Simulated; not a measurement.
**BiPt3: a listed cell, distorted in several ways**

How do energy, forces, pressure and gap of BiPt3 change under further strains and shifts, swapped elements, distortions that keep the symmetry, other functionals? Each case is one self-consistent run.

Method: DFT PBEsol, scalar-relativistic, plane waves, PAW.

### Step 1. The structure to begin with

Symmetry: Pm-3m, No. 221, cubic system. The conventional cell has a = 4.186 Å, b = 4.186 Å, c = 4.186 Å, α = 90.00°, β = 90.00°, γ = 90.00°. Bi (site symmetry m-3m) is surrounded by 12 Pt at 2.96 Å. Pt (site symmetry 4/mmm) has 4 Bi at 2.96 Å and 8 Pt at 2.96 Å as nearest neighbours.

Structure file:

```
CELL_PARAMETERS angstrom
4.18649 0.00000 0.00000
0.00000 4.18649 0.00000
0.00000 0.00000 4.18649
ATOMIC_POSITIONS crystal
Bi 0.00000 0.00000 0.00000
Pt 0.00000 0.50000 0.50000
Pt 0.50000 0.00000 0.50000
Pt 0.50000 0.50000 0.00000
```

The structure comes from the Materials Project (structure only).

### Step 2. A change within a subgroup

The change: strain xx, yy, zz, yz, xz, xy = +4.8, -3.2, +0.8, +0.0, +0.0, +2.4 %.

File input.yaml:

```yaml
crystal:
  lattice:
    - [4.388284059, 0.0994292562, 0.0]
    - [0.0994292562, 4.0535737838, 0.0]
    - [0.0, 0.0, 4.2212429085]
  atoms:
    - { symbol: Bi, position: [0.0, 0.0, 0.0] }
    - { symbol: Pt, position: [0.0, 0.5, 0.5] }
    - { symbol: Pt, position: [0.5, 0.0, 0.5] }
    - { symbol: Pt, position: [0.5, 0.5, 0.0] }
basis:
  ecutwfc: 420
kpoints:
  mp_grid: { grid: [8, 10, 10] }
hamiltonian:
  xc: pbesol
scf:
  occupations: { method: gaussian, width: 0.1 }
output:
  forces: true
  stress: true
  eigenvalues: true
  populations: true
```

Log, cut to the lines that bear on the results:

```text
Warning: RAYON_NUM_THREADS=1 ignored (pool sized by the plan → 1); use --threads N
[...]
Pseudopotentials: kind: paw
Pseudopotential: Bi, paw, valence charge 15, recommended cutoff 420 eV (normal), Bi.paw
Pseudopotential: Pt, paw, valence charge 18, recommended cutoff 420 eV (normal), Pt.paw
Functional definition: PBEsol
[...]
Crystal: 4 atoms, lattice volume = 75.047 Å³
Basis set: ecut = 420 eV, 1471 PW (Γ), exchange–correlation on 60×60×60 points (8 copies of the dense FFT grid, shifted against one another)
Bands: 42, of which v1, the nominal top of the filled ones, is band 35 counted from 1 (34 counted from 0)
Symmetry: 4 space group operations
Space group: P2/m (ITA 10), of the structure as read, at distance tolerance 4.2e-5 Å
k-points: 252 of 800
[...]
SCF iter   1: F=—  HF=-49393.095595 eV  |F-HF|=—  |Δ(HF+E_count)|=         —  Δρ=6.49e-3  dr2=2.28e-2  ethr=1.77e-3  ⟨swp⟩=5.8  Hψ=38937  notcnv=0  defer=76
[...]
SCF iter   6: F=-49393.090469 eV  HF=-49393.090469 eV  |F-HF|=3.93e-8  |Δ(HF+E_count)|=   2.30e-7  Δρ=7.70e-6  dr2=6.55e-8  ethr=1.45e-10  ⟨swp⟩=9.4  Hψ=50823  notcnv=0
[...]
SCF converged after 6 iterations
Free energy (F): -49393.090469 eV
[...]
E sigma→0 (E₀):  -49393.080724 eV
Entropy (-TS):   -0.019491 eV (-4.873 meV/atom)
Fermi energy:    18.674815 eV
[...]
--- Forces (eV/Å), atoms counted from 1 ---
  atom   1  Bi    -0.00000000     0.00000000     0.00000000
  atom   2  Pt    -0.00000000     0.00000000     0.00000000
  atom   3  Pt     0.00000000    -0.00000000     0.00000000
  atom   4  Pt     0.00000000    -0.00000000     0.00000000
[...]
--- Stress (GPa, compression-positive) ---
      -12.175098      -0.423765       0.000000
       -0.423764     -10.367467       0.000000
        0.000000       0.000000     -11.392285
  P = ⅓ Tr σ = -11.3116 GPa (-113.116 kbar)
--- Band table (eV; the first three rows and the last of 252) ---
[...]
--- Löwdin populations: 4 sites ---
  site symbol       q [e]
     0     Bi     14.7518
     1     Pt     17.9436
     2     Pt     17.9324
     3     Pt     17.9355
  spilling = 0.006329 (of n_electrons = 69.000000)
```

Run time: 55 s. Hardware: 1 thread of an Arm CPU, shared host; peak memory 0.7 GiB.

Per atom:

```tsv
atom	Löwdin electrons
Bi1	14.75
Pt2	17.94
Pt3	17.93
Pt4	17.94
```

The Löwdin counts miss 0.44 of the 69 electrons, which the atomic orbitals do not span, so they are no charges.

### Step 3. One element swapped, cell strained: Bi → P, first probe

Against the listed cell: P takes all sites of Bi, and lengths are scaled by 0.956 as a first guess of the size; strain xx, yy, zz, yz, xz, xy = +2.7, +2.7, +2.7, +0.0, +0.0, +0.0 %.

File input.yaml:

```yaml
crystal:
  lattice:
    - [4.1103796869, 0.0, 0.0]
    - [0.0, 4.1103796869, 0.0]
    - [0.0, 0.0, 4.1103796869]
  atoms:
    - { symbol: P, position: [0.0, 0.0, 0.0] }
    - { symbol: Pt, position: [0.0, 0.5, 0.5] }
    - { symbol: Pt, position: [0.5, 0.0, 0.5] }
    - { symbol: Pt, position: [0.5, 0.5, 0.0] }
basis:
  ecutwfc: 420
kpoints:
  mp_grid: { grid: [4, 4, 4] }
hamiltonian:
  xc: pbesol
scf:
  occupations: { method: gaussian, width: 0.1 }
output:
  forces: true
  stress: true
  eigenvalues: true
```

Log, cut to the lines that bear on the results:

```text
Warning: RAYON_NUM_THREADS=1 ignored (pool sized by the plan → 1); use --threads N
[...]
[... 1 set-up line as earlier in the session ...]
Pseudopotential: P, paw, valence charge 5, recommended cutoff 420 eV (normal), P.paw
[... 2 set-up lines as earlier in the session ...]
[...]
Crystal: 4 atoms, lattice volume = 69.446 Å³
Basis set: ecut = 420 eV, 1357 PW (Γ), exchange–correlation on 60×60×60 points (8 copies of the dense FFT grid, shifted against one another)
Bands: 36, of which v1, the nominal top of the filled ones, is band 30 counted from 1 (29 counted from 0)
Symmetry: 48 space group operations
Space group: Pm-3m (ITA 221), of the structure as read, at distance tolerance 4.1e-5 Å
k-points: 10 of 64
[...]
SCF iter   1: F=—  HF=-37890.123109 eV  |F-HF|=—  |Δ(HF+E_count)|=         —  Δρ=8.27e-3  dr2=9.31e-2  ethr=1.77e-3  ⟨swp⟩=7.3  Hψ=1440  notcnv=0
[...]
SCF iter   6: F=-37890.096888 eV  HF=-37890.096888 eV  |F-HF|=3.55e-8  |Δ(HF+E_count)|=   3.75e-7  Δρ=1.00e-5  dr2=8.58e-8  ethr=1.69e-10  ⟨swp⟩=7.2  Hψ=1709  notcnv=0
[...]
SCF converged after 6 iterations
Free energy (F): -37890.096888 eV
[...]
E sigma→0 (E₀):  -37890.087959 eV
Entropy (-TS):   -0.017858 eV (-4.465 meV/atom)
Fermi energy:    16.715232 eV
[...]
--- Forces (eV/Å), atoms counted from 1 ---
  atom   1  P     -0.00000000     0.00000000    -0.00000000
  atom   2  Pt     0.00000000     0.00000000     0.00000000
  atom   3  Pt     0.00000000    -0.00000000    -0.00000000
  atom   4  Pt     0.00000000     0.00000000    -0.00000000
[...]
--- Stress (GPa, compression-positive) ---
      -24.695569       0.000000       0.000000
       -0.000000     -24.695569       0.000000
        0.000000       0.000000     -24.695569
  P = ⅓ Tr σ = -24.6956 GPa (-246.956 kbar)
--- Band table (eV; the first three rows and the last of 10) ---
[...]
```

It took 2.4 s on 1 thread of an Arm CPU, shared host; peak memory 0.3 GiB.

### Step 4. One element swapped, cell strained: Bi → P

input.yaml, as its differences from that of step 3:

```diff
@@ -13,3 +13,3 @@
 kpoints:
-  mp_grid: { grid: [4, 4, 4] }
+  mp_grid: { grid: [10, 10, 10] }
 hamiltonian:
```

Log, cut to the lines that bear on the results:

```text
Warning: RAYON_NUM_THREADS=1 ignored (pool sized by the plan → 1); use --threads N
[...]
[... 4 set-up lines as earlier in the session ...]
[...]
Crystal: 4 atoms, lattice volume = 69.446 Å³
Basis set: ecut = 420 eV, 1357 PW (Γ), exchange–correlation on 60×60×60 points (8 copies of the dense FFT grid, shifted against one another)
Bands: 36, of which v1, the nominal top of the filled ones, is band 30 counted from 1 (29 counted from 0)
[... 2 set-up lines as earlier in the session ...]
k-points: 56 of 1000
[...]
SCF iter   1: F=—  HF=-37890.104420 eV  |F-HF|=—  |Δ(HF+E_count)|=         —  Δρ=9.61e-3  dr2=1.20e-1  ethr=1.77e-3  ⟨swp⟩=6.2  Hψ=7931  notcnv=0
[...]
SCF iter   7: F=-37890.076406 eV  HF=-37890.076406 eV  |F-HF|=1.46e-10  |Δ(HF+E_count)|=   2.84e-8  Δρ=2.96e-6  dr2=3.81e-9  ethr=1.69e-10  ⟨swp⟩=8.3  Hψ=8104  notcnv=0
[...]
SCF converged after 7 iterations
Free energy (F): -37890.076406 eV
[...]
E sigma→0 (E₀):  -37890.061393 eV
Entropy (-TS):   -0.030027 eV (-7.507 meV/atom)
Fermi energy:    16.753790 eV
[...]
--- Forces (eV/Å), atoms counted from 1 ---
  atom   1  P     -0.00000000    -0.00000000    -0.00000000
  atom   2  Pt     0.00000000     0.00000000    -0.00000000
  atom   3  Pt     0.00000000    -0.00000000     0.00000000
  atom   4  Pt     0.00000000    -0.00000000    -0.00000000
[...]
--- Stress (GPa, compression-positive) ---
      -25.002482       0.000000       0.000000
       -0.000000     -25.002482       0.000000
        0.000000       0.000000     -25.002482
  P = ⅓ Tr σ = -25.0025 GPa (-250.025 kbar)
--- Band table (eV; the first three rows and the last of 56) ---
[...]
```

Run time: 8.4 s. Hardware: 1 thread of an Arm CPU, shared host; peak memory 0.38 GiB.

### Step 5. A distortion that keeps the symmetry

The change: strain xx, yy, zz, yz, xz, xy = +3.6, +3.6, +3.6, +0.0, +0.0, +0.0 %.

input.yaml, as its differences from that of step 4:

```diff
@@ -2,7 +2,7 @@
   lattice:
-    - [4.1103796869, 0.0, 0.0]
-    - [0.0, 4.1103796869, 0.0]
-    - [0.0, 0.0, 4.1103796869]
+    - [4.3354086272, 0.0, 0.0]
+    - [0.0, 4.3354086272, 0.0]
+    - [0.0, 0.0, 4.3354086272]
   atoms:
-    - { symbol: P, position: [0.0, 0.0, 0.0] }
+    - { symbol: Bi, position: [0.0, 0.0, 0.0] }
     - { symbol: Pt, position: [0.0, 0.5, 0.5] }
```

Log, cut to the lines that bear on the results:

```text
Warning: RAYON_NUM_THREADS=1 ignored (pool sized by the plan → 1); use --threads N
[...]
[... 4 set-up lines as earlier in the session ...]
[...]
Crystal: 4 atoms, lattice volume = 81.487 Å³
Basis set: ecut = 420 eV, 1575 PW (Γ), exchange–correlation on 60×60×60 points (8 copies of the dense FFT grid, shifted against one another)
Bands: 42, of which v1, the nominal top of the filled ones, is band 35 counted from 1 (34 counted from 0)
[... 1 set-up line as earlier in the session ...]
Space group: Pm-3m (ITA 221), of the structure as read, at distance tolerance 4.3e-5 Å
k-points: 56 of 1000
[...]
SCF iter   1: F=—  HF=-49392.472388 eV  |F-HF|=—  |Δ(HF+E_count)|=         —  Δρ=6.10e-3  dr2=2.13e-2  ethr=1.77e-3  ⟨swp⟩=6.1  Hψ=8695  notcnv=0  defer=16
[...]
SCF iter   6: F=-49392.466503 eV  HF=-49392.466503 eV  |F-HF|=1.45e-8  |Δ(HF+E_count)|=   1.20e-7  Δρ=7.91e-6  dr2=5.47e-8  ethr=1.45e-10  ⟨swp⟩=9.3  Hψ=11397  notcnv=0
[...]
SCF converged after 6 iterations
Free energy (F): -49392.466503 eV
[...]
E sigma→0 (E₀):  -49392.456952 eV
Entropy (-TS):   -0.019102 eV (-4.775 meV/atom)
Fermi energy:    16.658490 eV
[...]
--- Forces (eV/Å), atoms counted from 1 ---
  atom   1  Bi    -0.00000000    -0.00000000    -0.00000000
  atom   2  Pt     0.00000000     0.00000000     0.00000000
  atom   3  Pt     0.00000000    -0.00000000     0.00000000
  atom   4  Pt     0.00000000    -0.00000000     0.00000000
[...]
--- Stress (GPa, compression-positive) ---
      -19.726940       0.000000      -0.000000
        0.000000     -19.726940       0.000000
        0.000000       0.000000     -19.726940
  P = ⅓ Tr σ = -19.7269 GPa (-197.269 kbar)
--- Band table (eV; the first three rows and the last of 56) ---
[...]
```

It took 9.9 s on 1 thread of an Arm CPU, shared host; peak memory 0.42 GiB.

### Step 6. Another functional, on a distorted cell: PBE

The change: strain xx, yy, zz, yz, xz, xy = +1.7, +1.7, +1.7, +0.0, +0.0, +0.0 %.

input.yaml, as its differences from that of step 5:

```diff
@@ -2,5 +2,5 @@
   lattice:
-    - [4.3354086272, 0.0, 0.0]
-    - [0.0, 4.3354086272, 0.0]
-    - [0.0, 0.0, 4.3354086272]
+    - [4.2558233572, 0.0, 0.0]
+    - [0.0, 4.2558233572, 0.0]
+    - [0.0, 0.0, 4.2558233572]
   atoms:
@@ -15,3 +15,3 @@
 hamiltonian:
-  xc: pbesol
+  xc: pbe
 scf:
```

Log, cut to the lines that bear on the results:

```text
Warning: RAYON_NUM_THREADS=1 ignored (pool sized by the plan → 1); use --threads N
[...]
[... 3 set-up lines as earlier in the session ...]
Functional definition: PBE
[...]
Crystal: 4 atoms, lattice volume = 77.082 Å³
Basis set: ecut = 420 eV, 1503 PW (Γ), exchange–correlation on 60×60×60 points (8 copies of the dense FFT grid, shifted against one another)
Bands: 42, of which v1, the nominal top of the filled ones, is band 35 counted from 1 (34 counted from 0)
[... 2 set-up lines as earlier in the session ...]
k-points: 56 of 1000
[...]
SCF iter   1: F=—  HF=-49965.374088 eV  |F-HF|=—  |Δ(HF+E_count)|=         —  Δρ=4.01e-3  dr2=7.31e-3  ethr=1.77e-3  ⟨swp⟩=5.9  Hψ=8592  notcnv=0  defer=17
[...]
SCF iter   6: F=-49965.374945 eV  HF=-49965.374945 eV  |F-HF|=5.44e-9  |Δ(HF+E_count)|=   4.85e-8  Δρ=6.27e-6  dr2=3.24e-8  ethr=1.45e-10  ⟨swp⟩=9.3  Hψ=11277  notcnv=0
[...]
SCF converged after 6 iterations
Free energy (F): -49965.374945 eV
[...]
E sigma→0 (E₀):  -49965.366057 eV
Entropy (-TS):   -0.017777 eV (-4.444 meV/atom)
Fermi energy:    18.202334 eV
[...]
--- Forces (eV/Å), atoms counted from 1 ---
  atom   1  Bi    -0.00000000    -0.00000000     0.00000000
  atom   2  Pt     0.00000000     0.00000000     0.00000000
  atom   3  Pt     0.00000000    -0.00000000     0.00000000
  atom   4  Pt     0.00000000    -0.00000000     0.00000000
[...]
--- Stress (GPa, compression-positive) ---
       -7.899616       0.000000       0.000000
        0.000000      -7.899616       0.000000
        0.000000       0.000000      -7.899616
  P = ⅓ Tr σ = -7.8996 GPa (-78.996 kbar)
--- Band table (eV; the first three rows and the last of 56) ---
[...]
```

Run time: 9.1 s. Hardware: 1 thread of an Arm CPU, shared host; peak memory 0.41 GiB.

### Step 7. Functional and cell changed: LDA

Against the listed cell: strain xx, yy, zz, yz, xz, xy = -0.8, -0.8, -0.8, +0.0, +0.0, +0.0 %.

input.yaml, as its differences from that of step 6:

```diff
@@ -2,5 +2,5 @@
   lattice:
-    - [4.2558233572, 0.0, 0.0]
-    - [0.0, 4.2558233572, 0.0]
-    - [0.0, 0.0, 4.2558233572]
+    - [4.1514959018, 0.0, 0.0]
+    - [0.0, 4.1514959018, 0.0]
+    - [0.0, 0.0, 4.1514959018]
   atoms:
@@ -15,3 +15,3 @@
 hamiltonian:
-  xc: pbe
+  xc: lda
 scf:
@@ -22 +22,2 @@
   eigenvalues: true
+  populations: true
```

Log, cut to the lines that bear on the results:

```text
Warning: RAYON_NUM_THREADS=1 ignored (pool sized by the plan → 1); use --threads N
[...]
[... 3 set-up lines as earlier in the session ...]
Functional definition: SPW92
[...]
Crystal: 4 atoms, lattice volume = 71.551 Å³
Basis set: ecut = 420 eV, 1365 PW (Γ)
Bands: 42, of which v1, the nominal top of the filled ones, is band 35 counted from 1 (34 counted from 0)
[... 1 set-up line as earlier in the session ...]
Space group: Pm-3m (ITA 221), of the structure as read, at distance tolerance 4.2e-5 Å
k-points: 56 of 1000
[...]
SCF iter   1: F=—  HF=-48820.549247 eV  |F-HF|=—  |Δ(HF+E_count)|=         —  Δρ=7.68e-3  dr2=1.85e-2  ethr=1.77e-3  ⟨swp⟩=5.8  Hψ=8643  notcnv=0  defer=15
[...]
SCF iter   6: F=-48820.546142 eV  HF=-48820.546142 eV  |F-HF|=7.80e-9  |Δ(HF+E_count)|=   1.06e-7  Δρ=5.44e-6  dr2=1.89e-8  ethr=1.45e-10  ⟨swp⟩=9.0  Hψ=10268  notcnv=0
[...]
SCF converged after 6 iterations
Free energy (F): -48820.546142 eV
[...]
E sigma→0 (E₀):  -48820.538060 eV
Entropy (-TS):   -0.016165 eV (-4.041 meV/atom)
Fermi energy:    19.748668 eV
[...]
--- Forces (eV/Å), atoms counted from 1 ---
  atom   1  Bi    -0.00000000    -0.00000000     0.00000000
  atom   2  Pt     0.00000000     0.00000000     0.00000000
  atom   3  Pt    -0.00000000    -0.00000000     0.00000000
  atom   4  Pt     0.00000000     0.00000000     0.00000000
[...]
--- Stress (GPa, compression-positive) ---
       -8.577650       0.000000       0.000000
       -0.000000      -8.577650       0.000000
        0.000000       0.000000      -8.577650
  P = ⅓ Tr σ = -8.5776 GPa (-85.776 kbar)
--- Band table (eV; the first three rows and the last of 56) ---
[...]
--- Löwdin populations: 4 sites ---
  site symbol       q [e]
     0     Bi     14.7582
     1     Pt     17.9321
     2     Pt     17.9321
     3     Pt     17.9321
  spilling = 0.006457 (of n_electrons = 69.000000)
```

It took 11 s on 1 thread of an Arm CPU, shared host; peak memory 0.39 GiB.

Site by site:

```tsv
atom	Löwdin electrons
Bi1	14.76
Pt2	17.93
Pt3	17.93
Pt4	17.93
```

The Löwdin counts miss 0.45 of the 69 electrons, which the atomic orbitals do not span, so they are no charges.

### Step 8. A change within the space group

Against the listed cell: strain xx, yy, zz, yz, xz, xy = +1.5, +1.5, +1.5, +0.0, +0.0, +0.0 %.

input.yaml, as its differences from that of step 7:

```diff
@@ -2,5 +2,5 @@
   lattice:
-    - [4.1514959018, 0.0, 0.0]
-    - [0.0, 4.1514959018, 0.0]
-    - [0.0, 0.0, 4.1514959018]
+    - [4.2495017498, 0.0, 0.0]
+    - [0.0, 4.2495017498, 0.0]
+    - [0.0, 0.0, 4.2495017498]
   atoms:
@@ -15,3 +15,3 @@
 hamiltonian:
-  xc: lda
+  xc: pbesol
 scf:
@@ -22,2 +22 @@
   eigenvalues: true
-  populations: true
```

Log, cut to the lines that bear on the results:

```text
Warning: RAYON_NUM_THREADS=1 ignored (pool sized by the plan → 1); use --threads N
[...]
[... 4 set-up lines as earlier in the session ...]
[...]
Crystal: 4 atoms, lattice volume = 76.739 Å³
Basis set: ecut = 420 eV, 1503 PW (Γ), exchange–correlation on 60×60×60 points (8 copies of the dense FFT grid, shifted against one another)
Bands: 42, of which v1, the nominal top of the filled ones, is band 35 counted from 1 (34 counted from 0)
[... 2 set-up lines as earlier in the session ...]
k-points: 56 of 1000
[...]
SCF iter   1: F=—  HF=-49392.981768 eV  |F-HF|=—  |Δ(HF+E_count)|=         —  Δρ=6.24e-3  dr2=2.13e-2  ethr=1.77e-3  ⟨swp⟩=6.0  Hψ=8695  notcnv=0  defer=17
[...]
SCF iter   6: F=-49392.976651 eV  HF=-49392.976651 eV  |F-HF|=3.11e-8  |Δ(HF+E_count)|=   2.02e-7  Δρ=7.21e-6  dr2=5.47e-8  ethr=1.45e-10  ⟨swp⟩=9.4  Hψ=11044  notcnv=0
[...]
SCF converged after 6 iterations
Free energy (F): -49392.976651 eV
[...]
E sigma→0 (E₀):  -49392.967727 eV
Entropy (-TS):   -0.017847 eV (-4.462 meV/atom)
Fermi energy:    18.119219 eV
[...]
--- Forces (eV/Å), atoms counted from 1 ---
  atom   1  Bi    -0.00000000    -0.00000000     0.00000000
  atom   2  Pt     0.00000000    -0.00000000    -0.00000000
  atom   3  Pt     0.00000000    -0.00000000     0.00000000
  atom   4  Pt     0.00000000    -0.00000000     0.00000000
[...]
--- Stress (GPa, compression-positive) ---
      -14.276610       0.000000       0.000000
        0.000000     -14.276610       0.000000
        0.000000       0.000000     -14.276610
  P = ⅓ Tr σ = -14.2766 GPa (-142.766 kbar)
--- Band table (eV; the first three rows and the last of 56) ---
[...]
```

It took 9 s on 1 thread of an Arm CPU, shared host; peak memory 0.41 GiB.

### Step 9. Results

```
step                                          case  energy (meV/atom)  pressure (GPa)  largest force (eV/Å)  gap on the mesh (eV)
   2                    a change within a subgroup               +0.0           -11.3                  0.00                  0.00
   4    one element swapped, cell strained: Bi → P                n/a           -25.0                  0.00                  0.00
   5          a distortion that keeps the symmetry            +155.9*           -19.7                  0.00                  0.00
   6  another functional, on a distorted cell: PBE                n/a            -7.9                  0.00                  0.00
   7              functional and cell changed: LDA                n/a            -8.6                  0.00                  0.00
   8               a change within the space group             +28.2*           -14.3                  0.00                  0.00
```

Energies are counted from step 2, with the smearing taken to zero; a star marks another k mesh, which can shift energies by itself, so starred rows don't rank against the others. Other atoms or functionals have another zero of energy (n/a). A gap of 0.00 means none on the mesh at this level.

The distorted cells of the listed formula and level show no gap on the mesh. Spin-orbit coupling is left out for Bi, Pt.
